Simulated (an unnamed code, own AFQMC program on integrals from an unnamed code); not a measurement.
# The gallium atom (doublet): quantum Monte Carlo beside coupled cluster, cc-pVDZ

Aim: compute the gallium atom (doublet) with auxiliary-field quantum Monte Carlo on the same integrals as coupled cluster, and set the energies side by side.

The runs use the unnamed code, Gaussian basis, and an in-house AFQMC program on its integrals; all values are calculated; cc-pVDZ, frozen cores.

To be run: Full CI; PBE (unrestricted); r2SCAN (unrestricted); PBE0 (unrestricted); B3LYP (unrestricted); wB97M-V (unrestricted); CCSD(T) on UHF; B2PLYP (unrestricted); Full CI; Full CI (quartet); Phaseless AFQMC, CISD trial on UHF; Phaseless AFQMC, single-determinant trial on UHF; Free-projection AFQMC, CISD trial on UHF.

## 1. The atom

A free atom, in its lowest state of this spin that the program finds. No spin-orbit coupling is included. The filled d shell of Ga may be among the frozen orbitals whatever the setting's name suggests; the logs give the count.

1 atom, charge 0, spin multiplicity 2.

## 2. Full CI

File in.yaml:

```yaml
crystal:
  periodic: [false, false, false]
  atoms:
    - {symbol: Ga, position_ang: [0.000000, 0.000000, 0.000000]}
basis:
  gaussian: {orbitals: cc-pVDZ}
magnetization: {spin_polarized: false, initial_magnetization: 1}
correlation: {method: fci, electrons: outside_noble_gas}
```

Command:

```
$ dft run in.yaml --threads 1 --pin off --events-out ev --progress --plain --max-ram 24576MiB --backend cuda --devices 0, --max-vram 18GiB
```

The program printed:

```text
Functional definition: HF
  name "HF"
  cite "Fock, Z. Phys. 61, 126 (1930) doi:10.1007/BF01340294"
  parent pbe
  exchange = exact_x
  correlation = 0
245 factors; integrals over basis functions are off by at most 3.6e-8 eV
mean field evaluation 1: about -52332.5290 eV, gradient 2.1e0 eV
mean field evaluation 2: about -52332.5291 eV, gradient 2.1e0 eV
mean field evaluation 4: about -52332.6482 eV, gradient 2.1e-1 eV
mean field evaluation 8: about -52332.6479 eV, gradient 1.6e-6 eV
mean field evaluation 16: about -52332.6479 eV, gradient 9.7e-5 eV
mean field evaluation 32: about -52332.6479 eV, gradient 6.8e-2 eV
mean field -52332.64790719 eV, -1923.1893382463 hartree, gradient 1.2e-6 eV, S^2 0.750000; 3 other end points of the search recorded, 0 dependent functions left out
14 core orbitals not correlated: weight in the atoms' cores, before any rotation towards them, 1.000 or more for the frozen orbitals, at most 0.000 for the correlated occupied ones
reference -52332.64790719 eV, -1923.1893382463 hartree; 2, 1 occupied and 11, 12 virtual orbitals, 245 factors
state -52333.92789166 eV, -1923.2363768082 hartree
Total energy: -52333.92789166 eV, -1923.2363768082 hartree
```

It took 5.5 s on 1 × NVIDIA H100 80GB HBM3 with 1 thread of AMD EPYC 7R13 (Zen 3), shared host.

From the report: 132 determinants, symmetry B3u.

## 3. PBE (unrestricted)

File in.yaml:

```yaml
crystal:
  periodic: [false, false, false]
  atoms:
    - {symbol: Ga, position_ang: [0.000000, 0.000000, 0.000000]}
basis:
  gaussian: {orbitals: cc-pVDZ}
magnetization: {spin_polarized: true, initial_magnetization: 1}
hamiltonian: {xc: {name: PBE}}
output: {orbitals: {seedname: orbitals}}
```

Command:

```
$ dft run in.yaml --threads 1 --pin off --events-out ev --progress --plain --max-ram 8192MiB --backend cpu
```

The program printed:

```text
Functional definition: PBE
  name "PBE"
  cite "Perdew, Burke & Ernzerhof, Phys. Rev. Lett. 77, 3865 (1996) doi:10.1103/PhysRevLett.77.3865"
  parent pbe
  parameter kappa = 0.804
  parameter beta = 0.06672455060314922
  exchange = pbe_x(kappa = kappa, mu = beta*pi^2/3)
  correlation = pbe_c(beta = beta)
193 factors; integrals over basis functions are off by at most 9.1e-5 eV
mean field evaluation 1: about -52367.8149 eV, gradient 3.6e0 eV
mean field evaluation 2: about -52367.8714 eV, gradient 1.9e0 eV
mean field evaluation 4: about -52367.8861 eV, gradient 3.2e-2 eV
mean field evaluation 8: about -52367.8859 eV, gradient 3.8e-5 eV
mean field evaluation 16: about -52367.8265 eV, gradient 2.0e0 eV
mean field -52367.88587567 eV, -1924.4843097030 hartree, gradient 3.8e-5 eV, S^2 0.752075; 1 other end points of the search recorded, 0 dependent functions left out
reference -52367.88590127 eV, -1924.4843106437 hartree; 16, 15 occupied and 11, 12 virtual orbitals, 193 factors
Total energy: -52367.88590127 eV, -1924.4843106437 hartree
```

Run time: 0.61 s. Hardware: 1 thread of AMD EPYC 7R13 (Zen 3), shared host.

From the report: ⟨S²⟩ of the determinant 0.752 (pure doublet: 0.75).

## 4. r2SCAN (unrestricted)

in.yaml, as its differences from that of step 3:

```diff
@@ -7,3 +7,2 @@
 magnetization: {spin_polarized: true, initial_magnetization: 1}
-hamiltonian: {xc: {name: PBE}}
-output: {orbitals: {seedname: orbitals}}
+hamiltonian: {xc: {name: r2SCAN}}
```

Launched as before.

The program printed (excerpt; [...] marks lines left out):

```text
Functional definition: r2SCAN
  name "r2SCAN"
  cite "Furness, Kaplan, Ning, Perdew & Sun, J. Phys. Chem. Lett. 11, 8208 (2020) doi:10.1021/acs.jpclett.0c02405"
  cite "Furness, Kaplan, Ning, Perdew & Sun, J. Phys. Chem. Lett. 11, 9248 (2020) doi:10.1021/acs.jpclett.0c03077"
  parent r2scan
[...]
193 factors; integrals over basis functions are off by at most 9.1e-5 eV
[...]
mean field -52375.31069896 eV, -1924.7571669261 hartree, gradient 3.8e-5 eV, S^2 0.755223; 3 other end points of the search recorded, 0 dependent functions left out
reference -52375.31070967 eV, -1924.7571673195 hartree; 16, 15 occupied and 11, 12 virtual orbitals, 193 factors
Total energy: -52375.31070967 eV, -1924.7571673195 hartree
```

Run time: 1.6 s. Hardware: 1 thread of AMD EPYC 7R13 (Zen 3), shared host.

From the report: ⟨S²⟩ of the determinant 0.755 (pure doublet: 0.75).

## 5. PBE0 (unrestricted)

in.yaml, as its differences from that of step 4:

```diff
@@ -7,2 +7,3 @@
 magnetization: {spin_polarized: true, initial_magnetization: 1}
-hamiltonian: {xc: {name: r2SCAN}}
+hamiltonian: {xc: {name: PBE0}}
+output: {orbitals: {seedname: orbitals}}
```

Launched as before.

The program printed:

```text
Functional definition: PBE0
  name "PBE0"
  cite "Adamo & Barone, J. Chem. Phys. 110, 6158 (1999) doi:10.1063/1.478522"
  cite "Perdew, Burke & Ernzerhof, Phys. Rev. Lett. 77, 3865 (1996) doi:10.1103/PhysRevLett.77.3865"
  parent pbe
  parameter a = 0.25
  parameter kappa = 0.804
  parameter beta = 0.06672455060314922
  exchange = (1 - a)*pbe_x(kappa = kappa, mu = beta*pi^2/3) + a*exact_x
  correlation = pbe_c(beta = beta)
193 factors; integrals over basis functions are off by at most 9.1e-5 eV
mean field evaluation 1: about -52368.8846 eV, gradient 1.9e0 eV
mean field evaluation 2: about -52368.9182 eV, gradient 6.1e-1 eV
mean field evaluation 4: about -52368.9202 eV, gradient 1.8e-1 eV
mean field evaluation 8: about -52368.9205 eV, gradient 7.4e-5 eV
mean field -52368.92048004 eV, -1924.5223307124 hartree, gradient 7.4e-5 eV, S^2 0.753210; 0 other end points of the search recorded, 0 dependent functions left out
reference -52368.92049912 eV, -1924.5223314135 hartree; 16, 15 occupied and 11, 12 virtual orbitals, 193 factors
Total energy: -52368.92049912 eV, -1924.5223314135 hartree
```

Run time: 0.37 s. Hardware: 1 thread of AMD EPYC 7R13 (Zen 3), shared host.

From the report: ⟨S²⟩ of the determinant 0.753 (pure doublet: 0.75).

## 6. B3LYP (unrestricted)

in.yaml, as its differences from that of step 5:

```diff
@@ -7,3 +7,2 @@
 magnetization: {spin_polarized: true, initial_magnetization: 1}
-hamiltonian: {xc: {name: PBE0}}
-output: {orbitals: {seedname: orbitals}}
+hamiltonian: {xc: {name: B3LYP}}
```

Same command.

The program printed (excerpt; [...] marks lines left out):

```text
Functional definition: B3LYP
  name "B3LYP"
  cite "Stephens, Devlin, Chabalowski & Frisch, J. Phys. Chem. 98, 11623 (1994) doi:10.1021/j100096a001"
  cite "Becke, Phys. Rev. A 38, 3098 (1988) doi:10.1103/PhysRevA.38.3098"
  cite "Lee, Yang & Parr, Phys. Rev. B 37, 785 (1988) doi:10.1103/PhysRevB.37.785"
  cite "Vosko, Wilk & Nusair, Can. J. Phys. 58, 1200 (1980) doi:10.1139/p80-159"
[...]
193 factors; integrals over basis functions are off by at most 9.1e-5 eV
[...]
mean field -52377.31873981 eV, -1924.8309610661 hartree, gradient 5.1e-5 eV, S^2 0.752055; 1 other end points of the search recorded, 0 dependent functions left out
reference -52377.31888757 eV, -1924.8309664965 hartree; 16, 15 occupied and 11, 12 virtual orbitals, 193 factors
Total energy: -52377.31888757 eV, -1924.8309664965 hartree
```

Run time: 0.58 s. Hardware: 1 thread of AMD EPYC 7R13 (Zen 3), shared host.

From the report: ⟨S²⟩ of the determinant 0.752 (pure doublet: 0.75).

## 7. wB97M-V (unrestricted)

in.yaml, as its differences from that of step 6:

```diff
@@ -7,2 +7,3 @@
 magnetization: {spin_polarized: true, initial_magnetization: 1}
-hamiltonian: {xc: {name: B3LYP}}
+hamiltonian: {xc: {name: wB97M-V}}
+output: {orbitals: {seedname: orbitals}}
```

Launched as before.

The program printed (excerpt; [...] marks lines left out):

```text
Functional definition: wB97M-V
  name "wB97M-V"
  cite "Mardirossian & Head-Gordon, J. Chem. Phys. 144, 214110 (2016) doi:10.1063/1.4952647"
  cite "Becke, J. Chem. Phys. 107, 8554 (1997) doi:10.1063/1.475007"
  cite "Vydrov & Van Voorhis, J. Chem. Phys. 133, 244103 (2010) doi:10.1063/1.3521275"
  # Of w^i u^j: cxij and so on, Table III.
[...]
  gx(w, u) = 1 - cx + cx01*u + cx10*w
  gss(w, u) = css00 + css04*u^4 + css10*w + css20*w^2 + css43*w^4*u^3
  gos(w, u) = cos00 + cos10*w + (cos20 + cos21*u)*w^2 + (cos60 + cos61*u)*w^6
[...]
      + integral(e_c_pw_mod_opposite_spin*gos(b97_w_opposite, b97_u_opposite)) + vv10(b, c)
193 factors; integrals over basis functions are off by at most 9.1e-5 eV
64 factors; integrals over basis functions are off by at most 4.4e-5 eV
[...]
mean field -52373.09398529 eV, -1924.6757042014 hartree, gradient 4.6e-5 eV, S^2 0.752231; 0 other end points of the search recorded, 0 dependent functions left out
reference -52373.09400999 eV, -1924.6757051089 hartree; 16, 15 occupied and 11, 12 virtual orbitals, 193 factors
Total energy: -52373.09400999 eV, -1924.6757051089 hartree
```

Wall time 1.3 s (1 thread of AMD EPYC 7R13 (Zen 3), shared host).

From the report: ⟨S²⟩ of the determinant 0.752 (pure doublet: 0.75).

## 8. CCSD(T) on UHF

File in.yaml:

```yaml
crystal:
  periodic: [false, false, false]
  atoms:
    - {symbol: Ga, position_ang: [0.000000, 0.000000, 0.000000]}
basis:
  gaussian: {orbitals: cc-pVDZ}
magnetization: {spin_polarized: true, initial_magnetization: 1}
correlation: {method: ccsd_t, electrons: outside_noble_gas, hamiltonian_folder: ham}
```

Command:

```
$ dft run in.yaml --threads 1 --pin off --events-out ev --progress --plain --max-ram 24576MiB --backend cuda --devices 0, --max-vram 18GiB
```

The program printed (excerpt; [...] marks lines left out):

```text
Functional definition: HF
  name "HF"
  cite "Fock, Z. Phys. 61, 126 (1930) doi:10.1007/BF01340294"
  parent pbe
[...]
193 factors; integrals over basis functions are off by at most 9.1e-5 eV
[...]
mean field -52332.72568147 eV, -1923.1921963986 hartree, gradient 9.1e-6 eV, S^2 0.760001; 3 other end points of the search recorded, 0 dependent functions left out
14 core orbitals not correlated: weight in the atoms' cores, before any rotation towards them, 1.000 or more for the frozen orbitals, at most 0.000 for the correlated occupied ones
reference -52332.72568147 eV, -1923.1921963986 hartree; 2, 1 occupied and 11, 12 virtual orbitals, 193 factors
second order -0.78863517 eV of doubles, -0.00000000 eV of singles
cycle   1  -1.04177550 eV  change   -2.5e-1 eV  update   5.5e-2
[...]
cycle   8  -1.18559124 eV  change    1.5e-6 eV  update   5.1e-7
perturbative correction -0.01350795 eV, -0.0004964081 hartree
Total energy: -52333.92478067 eV, -1923.2362624813 hartree
```

Run time: 4.9 s. Hardware: 1 × NVIDIA H100 80GB HBM3 with 1 thread of AMD EPYC 7R13 (Zen 3), shared host.

From the report: ⟨S²⟩ of the determinant 0.760 (pure doublet: 0.75); correlation -1.1991 eV; T1 0.011; largest double amplitude 0.10.

This run also writes the integrals to the folder ham.

## 9. B2PLYP (unrestricted)

File in.yaml:

```yaml
crystal:
  periodic: [false, false, false]
  atoms:
    - {symbol: Ga, position_ang: [0.000000, 0.000000, 0.000000]}
basis:
  gaussian: {orbitals: cc-pVDZ}
magnetization: {spin_polarized: true, initial_magnetization: 1}
hamiltonian: {xc: {name: B2PLYP}}
correlation: {electrons: outside_noble_gas}
```

Command:

```
$ dft run in.yaml --threads 1 --pin off --events-out ev --progress --plain --max-ram 8192MiB --backend cpu
```

The program printed (excerpt; [...] marks lines left out):

```text
Functional definition: B2PLYP
  name "B2PLYP"
  cite "Grimme, J. Chem. Phys. 124, 034108 (2006) doi:10.1063/1.2148954"
  cite "Becke, Phys. Rev. A 38, 3098 (1988) doi:10.1103/PhysRevA.38.3098"
  cite "Lee, Yang & Parr, Phys. Rev. B 37, 785 (1988) doi:10.1103/PhysRevB.37.785"
[...]
193 factors; integrals over basis functions are off by at most 9.1e-5 eV
[...]
mean field -52364.31705618 eV, -1924.3531580057 hartree, gradient 7.1e-6 eV, S^2 0.754224; 0 other end points of the search recorded, 0 dependent functions left out
14 core orbitals not correlated: weight in the atoms' cores, before any rotation towards them, 1.000 or more for the frozen orbitals, at most 0.000 for the correlated occupied ones
reference -52364.31714924 eV, -1924.3531614255 hartree; 2, 1 occupied and 11, 12 virtual orbitals, 193 factors
second order -1.03386102 eV of doubles, -0.00000000 eV of singles
Total energy: -52364.59629171 eV, -1924.3634197223 hartree
```

Run time: 0.45 s. Hardware: 1 thread of AMD EPYC 7R13 (Zen 3), shared host.

From the report: ⟨S²⟩ of the determinant 0.754 (pure doublet: 0.75).

[end of part 1 of 2]
